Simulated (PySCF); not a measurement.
# PBE0/STO-6G run of InF (SMILES [F][In])

What is the vertical singlet–triplet gap of InF at PBE0/STO-6G? The job is set up through a Python script.

Program for the calculation: PySCF 2.14.0.

### Step 1. The molecule

The species is InF (2 atoms), meant as a singlet with charge 0. SMILES: `[F][In]`. Geometry: a GFN2-xTB relaxation, a rough one for these elements and not checked as a minimum.

Bond lengths: F1–In2 2.025 Å.

### Step 2. The energy at PBE0/STO-6G

Contents of input.xyz:

```xyz
2
FIn
F      0.000000     0.000000     0.000000
In     0.000000     0.000000     2.025490
```

Contents of input.py:

```python
from pyscf import gto, dft

mol = gto.M(
    atom='input.xyz',
    spin=0,
    basis='sto-6g',
    verbose=4,
    max_memory=1860,
)

mf = dft.RKS(mol)
mf.xc = 'pbe0'
mf.grids.level = 5
mf.conv_tol = 1e-10
mf.kernel()
if not mf.converged:
    mf = mf.newton().run(mf.mo_coeff, mf.mo_occ)

etot = mf.e_tot
print('E = %.10f Eh' % etot)
```

Started as:

```
$ OMP_NUM_THREADS=1 python input.py
```

The log of the run:

```text
PySCF version 2.14.0

[INPUT] num. atoms = 2
[INPUT] num. electrons = 58
[INPUT] charge = 0
[INPUT] spin (= nelec alpha-beta = 2S) = 0
[INPUT] symmetry False subgroup None
[INPUT] Mole.unit = angstrom
[INPUT] Symbol           X                Y                Z      unit          X                Y                Z       unit  Magmom
[INPUT]  1 F      0.000000000000   0.000000000000   0.000000000000 AA    0.000000000000   0.000000000000   0.000000000000 Bohr   0.0
[INPUT]  2 In     0.000000000000   0.000000000000   2.025490000000 AA    0.000000000000   0.000000000000   3.827621368045 Bohr   0.0

nuclear repulsion = 115.215157821426
number of shells = 14
number of NR pGTOs = 192
number of NR cGTOs = 32
basis = sto-6g
ecp = {}

******** <class 'pyscf.dft.rks.RKS'> ********
method = RKS
initial guess = minao
damping factor = 0
level_shift factor = 0
DIIS = <class 'pyscf.scf.diis.CDIIS'>
diis_start_cycle = 1
diis_space = 8
diis_damp = 0
SCF conv_tol = 1e-10
SCF conv_tol_grad = None
SCF max_cycles = 50
direct_scf = True
direct_scf_tol = 1e-13
XC library pyscf.dft.libxc version 7.0.0
    S. Lehtola, C. Steigemann, M. J.T. Oliveira, and M. A.L. Marques.,  SoftwareX 7, 1–5 (2018)
XC functionals = pbe0
radial grids:
    Treutler-Ahlrichs [JCP 102, 346 (1995); DOI:10.1063/1.469408] (M4) radial grids

becke partition: Becke, JCP 88, 2547 (1988); DOI:10.1063/1.454033
pruning grids: <function nwchem_prune>
grids dens level: 5
symmetrized grids: False
atomic radii adjust function: <function treutler_atomic_radii_adjust>
small_rho_cutoff = 0
Set gradient conv threshold to 1e-05
Initial guess from minao.
tot grids = 91208
init E= -5800.81542675672
  HOMO = -0.551397873474149  LUMO = -0.361301068064904  gap/eV = 5.17280
cycle= 1 E= -5813.58199878589  delta_E= -12.8  |g|= 0.386  |ddm|= 1.42
  HOMO = 0.012861302001002  LUMO = 0.145547732553007  gap/eV = 3.61058
cycle= 2 E= -5811.02120658848  delta_E= 2.56  |g|= 3.27  |ddm|= 3.26
  HOMO = -0.072179792072169  LUMO = 0.10492575595963  gap/eV = 4.81929
cycle= 3 E= -5813.60982543745  delta_E= -2.59  |g|= 0.375  |ddm|= 2.34
  HOMO = -0.0868690196631332  LUMO = 0.101632555247121  gap/eV = 5.12939
cycle= 4 E= -5813.65947761279  delta_E= -0.0497  |g|= 0.0516  |ddm|= 0.578
  HOMO = -0.0871432403076925  LUMO = 0.100928843498219  gap/eV = 5.11770
cycle= 5 E= -5813.66073464377  delta_E= -0.00126  |g|= 0.00167  |ddm|= 0.0879
  HOMO = -0.0870704219274276  LUMO = 0.100868993775415  gap/eV = 5.11409
cycle= 6 E= -5813.66073629707  delta_E= -1.65e-06  |g|= 0.00121  |ddm|= 0.00693
  HOMO = -0.0870812314509049  LUMO = 0.10085990271521  gap/eV = 5.11414
cycle= 7 E= -5813.66073696891  delta_E= -6.72e-07  |g|= 8.6e-05  |ddm|= 0.00213
  HOMO = -0.0870805904545841  LUMO = 0.100862022162902  gap/eV = 5.11418
cycle= 8 E= -5813.66073697253  delta_E= -3.62e-09  |g|= 3.48e-06  |ddm|= 0.000161
  HOMO = -0.0870805353670269  LUMO = 0.100861929691779  gap/eV = 5.11417
cycle= 9 E= -5813.66073697254  delta_E= -1.09e-11  |g|= 1.98e-06  |ddm|= 1.41e-05
  HOMO = -0.0870806460995402  LUMO = 0.1008619713064  gap/eV = 5.11418
Extra cycle  E= -5813.66073697252  delta_E= 1.55e-11  |g|= 4.51e-06  |ddm|= 1.02e-05
converged SCF energy = -5813.66073697252
E = -5813.6607369725 Eh
```

Run time: 4.2 s. Hardware: 1 thread of Arm Neoverse V1, shared host; peak memory 0.23 GiB.

### Step 3. The triplet, same level

Contents of run.py:

```python
from pyscf import gto, dft

mol = gto.M(
    atom='''
F      0.000000     0.000000     0.000000
In     0.000000     0.000000     3.827621
''',
    verbose=3,
    basis='sto-6g',
    spin=2,
    max_memory=1860,
    unit='bohr',
)

mf = dft.UKS(mol, xc='pbe0')
mf.grids.level = 5
mf.conv_tol = 1e-10
mf.kernel()
if not mf.converged:
    mf = mf.newton().run(mf.mo_coeff, mf.mo_occ)

energy = mf.e_tot
print('Final energy', energy)
```

Started as:

```
$ OMP_NUM_THREADS=1 python run.py
```

The log of the run:

```text
WARN: HOMO -0.361301060956409 >= LUMO -0.551397867500268

WARN: HOMO 0.0877294913994868 >= LUMO 0.0347767081412347

WARN: HOMO 0.0127700366746105 >= LUMO -0.00340856897940595

WARN: HOMO 0.00983716131902129 >= LUMO 0.00166889064962911

WARN: HOMO 0.00732814893307548 >= LUMO 0.000384582275253065

WARN: HOMO 0.00658475178236903 >= LUMO -0.000164179785345442

WARN: HOMO 0.00644842503289514 >= LUMO -0.000354454619888478

WARN: HOMO 0.00645440796712946 >= LUMO -0.000408406929531202

WARN: HOMO 0.0064628276266423 >= LUMO -0.000405915782214661

WARN: HOMO 0.00646545978894655 >= LUMO -0.000402486047738515

WARN: HOMO 0.00646556298364714 >= LUMO -0.000402390730035784

WARN: HOMO 0.00646559078997824 >= LUMO -0.000402380484222309

converged SCF energy = -5813.56456484846  <S^2> = 2.0047666  2S+1 = 3.003176
Final energy -5813.564564848464
```

It took 6.6 s on 1 thread of Arm Neoverse V1, shared host; peak memory 0.23 GiB.

### Step 4. Results

Level: PBE0/STO-6G.

```
                                        quantity           value
                           singlet: total energy  -5813.66074 Eh
                          singlet: dipole moment          0.20 D
                            singlet: HOMO energy        -2.37 eV
                            singlet: LUMO energy         2.74 eV
                          singlet: HOMO–LUMO gap         5.11 eV
                           triplet: total energy  -5813.56456 Eh
                          triplet: dipole moment          1.80 D
     triplet: HOMO energy (highest over α and β)         0.18 eV
                                   triplet: ⟨S²⟩           2.005
vertical energy of the triplet above the singlet        2.617 eV
```

At this shape the triplet lies 2.62 eV (60 kcal/mol) above the singlet. In a minimal basis such a difference can be off by several eV, whatever the method. Relativity is left out (singlet) although the molecule holds a heavy atom. Relativity is left out (triplet) although the molecule holds a heavy atom.
